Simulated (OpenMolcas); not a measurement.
# Sc²⁺ among point charges: CASSCF levels and susceptibility

Aim: the splitting of the states of Sc²⁺ in the field of 6 point charges, its lowest levels with spin-orbit coupling and its magnetic susceptibility.

The numbers are computed with OpenMolcas 26.06 (state-averaged CASSCF, spin-orbit coupling by RASSI with atomic mean-field integrals), except any that are marked as measured or tabulated.

1 further run of the same task is left out (it didn't finish).

## Step 1: The system

| Quantity | Value |
| --- | --- |
| Species | Sc²⁺ (scandium, Z = 21, 19 electrons) |
| Basis | ANO-RCC-VDZP [5s4p2d1f], 34 functions |
| Scalar Hamiltonian | DKH2, point nucleus |
| Inactive shells | 1s 2s 2p 3s 3p |
| Active space | 1 electron in 5 orbitals (3d) |
| Some configurations of this space | 3d |
| Orbitals | optimised for each spin and parity, averaged over all roots |

The outer shells:

3d
```
3d [↑ ][  ][  ][  ][  ]
```

The ion sits among 6 point charges of -2 e arranged as a tetragonal octahedron (D4h), 1.83 Å from the ion, with the axial distance 1.684 Å. The active orbitals were held to one l.

The work runs as a chain of OpenMolcas steps in one folder; each step below is one input file. Labels, J, g values, rates, χT and fits are worked out afterwards by a script from the matrices that RASSI stores. The input lists half of the charges; inversion (Group=XYZ) makes the rest.

## Step 2: GATEWAY and SEWARD: basis and integrals

File a.inp:

```
&GATEWAY
Coord
1

Sc 0.0 0.0 0.0
Basis=ANO-RCC-VDZP
Group=XYZ
NoMove
AngMom=0.0 0.0 0.0
AMFI
XField
3 Angstrom 0
1.830000 0.000000 0.000000 -2.000000
0.000000 1.830000 0.000000 -2.000000
0.000000 0.000000 1.683600 -2.000000
&SEWARD
```

Log:

```text
Basis set label: SC.ANO-RCC...5S4P2D1F.

      Electronic valence basis set:
      ------------------
      Associated Effective Charge  21.000000 au
      Associated Actual Charge     21.000000 au
      Nuclear Model: Point charge

      Shell  nPrim  nBasis  Cartesian Spherical Contaminant
         s      21       5        X
         p      15       4        X
         d      10       2                 X
         f       6       1                 X
                  Relativistic Douglas-Kroll-Hess integrals:
                    - DKH order of Hamiltonian: 2
                    - DKH order of Properties : 0
                  Atomic mean-field integrals
```

## Step 3: CASSCF: doublets of even parity, 5 roots

File a.inp:

```
&RASSCF
FileOrb=start.orb
Symmetry=1
Spin=2
nActEl=1 0 0
Inactive=3 6
Ras2=5 0
CIRoot=5 5 1
SDav=5
CIMx=300
Iter=120 100
PrWF=0.3
OrbListing=Nothing
MaxOrb=0
SupSym
1
10 4 5 6 7 8 11 12 13 14 15
0
>>> COPY $Project.JobIph JOB001
```

start.orb holds the contracted functions of the basis, ordered by shell, or the orbitals of the step before.

Log (excerpt; [...] marks lines left out):

```text
[...]
      Number of active orbitals                  5
[...]
      Spin quantum number                      0.5
[...]
      Active orbitals                            5   0
[...]
      Number of CSFs                             5
      Number of root(s) required                 5
[...]
      Convergence after  9 iterations
[...]
      Natural orbitals and occupation numbers for root  1
      sym 1:   1.000000   0.000000   0.000000   0.000000  -0.000000
      Natural orbitals and occupation numbers for root  2
      sym 1:   0.000000   0.000000   0.000000   1.000000   0.000000
      Natural orbitals and occupation numbers for root  3
      sym 1:   0.000000   1.000000   0.000000   0.000000  -0.000000
::    RASSCF root number  1 Total energy:   -769.94314406
::    RASSCF root number  2 Total energy:   -769.92705439
::    RASSCF root number  3 Total energy:   -769.92705439
::    RASSCF root number  4 Total energy:   -769.75428532
::    RASSCF root number  5 Total energy:   -769.70954033
```

## Step 4: RASSI: spin-orbit coupling between the states

File a.inp:

```
&RASSI
NrOfJobIphs=1 5
1 2 3 4 5
IphNames
JOB001
EJob
SpinOrbit
DIPRint=1.0
SOCoupling=1000.0
Subsets=2
Property=9
'ANGMOM' 1 'ANGMOM' 2 'ANGMOM' 3 'MLTPL  1' 1 'MLTPL  1' 2 'MLTPL  1' 3
'AMFI' 1 'AMFI' 2 'AMFI' 3
SOProperty=3
'ANGMOM' 1 'ANGMOM' 2 'ANGMOM' 3
```

Log (excerpt; [...] marks lines left out):

```text
SPIN-FREE ENERGIES:
  (Shifted by EMIN (a.u.) =       -769.9431440550)
 SF State       Relative EMIN(au)   Rel lowest level(eV)    D:o, cm**(-1)      L_eff
     1             0.0000000000        0.0000000000              0.0000         1.9
     2             0.0160896679        0.4378221664           3531.2739         1.9
     3             0.0160896679        0.4378221664           3531.2739         1.9
     4             0.1888587387        5.1391080860          41449.7021         1.8
     5             0.2336037299        6.3566813223          51270.0925         1.8
     Dipole printing threshold changed to   1.00000000E+00
Eigenvalues of complex Hamiltonian:
   -----------------------------------
  (Shifted by EMIN (a.u.) =       -769.9431440550)
 SO State       Relative EMIN(au)   Rel lowest level(eV)    D:o, cm**(-1)     J-value
     1            -0.0000008283        0.0000000000              0.0000         1.2
     2            -0.0000008283        0.0000000000              0.0000         1.2
     3             0.0160209992        0.4359761370           3516.3847         1.8
     4             0.0160209992        0.4359761370           3516.3847         1.8
     5             0.0161584812        0.4397172107           3546.5585         1.8
     6             0.0161584812        0.4397172107           3546.5585         1.8
     7             0.1888591039        5.1391405599          41449.9640         1.1
     8             0.1888591039        5.1391405599          41449.9640         1.1
     9             0.2336040483        6.3567125260          51270.3442         1.9
    10             0.2336040483        6.3567125260          51270.3442         1.9
Weights of the five most important spin-orbit-free states for each spin-orbit state.
[...]
```

These steps: 0.93 s of run time, 1 thread, shared host.

States without spin-orbit coupling:

```csv
state,degeneracy,E (cm-1),free-ion L (%)
2B2,1,0,D (100)
2E,2,3531,D (100)
2B1,1,41450,D (100)
2A1,1,51270,D (100)
```

With spin-orbit coupling:

```
E (cm-1)  Degeneracy  Label  2S+1               g
     0.0           2   E3/2     2  1.99 1.99 1.99
    3516           2   E1/2     2  0.00 0.01 0.01
    3547           2   E3/2     2  0.02 0.02 4.00
   41450           2   E3/2     2  2.00 2.00 2.01
   51270           2   E1/2     2  2.00 2.01 2.01
```

Principal g values are given for doublets only; a zero marks a field direction without first-order Zeeman splitting.

Powder χT (cm³ K/mol): 0.37 at 2 K, 0.37 at 5 K, 0.37 at 10 K, 0.37 at 20 K, 0.38 at 50 K, 0.38 at 100 K, 0.39 at 150 K, 0.39 at 200 K, 0.40 at 250 K, 0.40 at 300 K.

## Step 5: Results

| quantity | value |
| --- | --- |
| method | CASSCF |
| spin-free ground state | 2B2, 1-fold in its orbital part |
| first state of the same spin within the active space | 2E at 3530 cm⁻¹ |
| lowest level | 2-fold E3/2, g = 1.99, 1.99, 1.99 |
| next level | 3516.4 cm⁻¹ |
| χT at 300 K | 0.40 cm³ K/mol |
| effective moment at 300 K | 1.80 μB |

**Reading.** The spin-free ground state (2B2) comes to 100 % from free-ion D terms and keeps the highest spin of the shell. χT at 300 K is 0.40, against 0.38 cm³ K/mol for the spin alone; near agreement at one temperature doesn't show that the orbital moment is quenched. The field of point charges can differ much from that of real complexes. This is an electrostatic model: the charges have no orbitals.

Timing: the OpenMolcas run behind this took 0.93 s of wall time on one thread (processor not recorded).
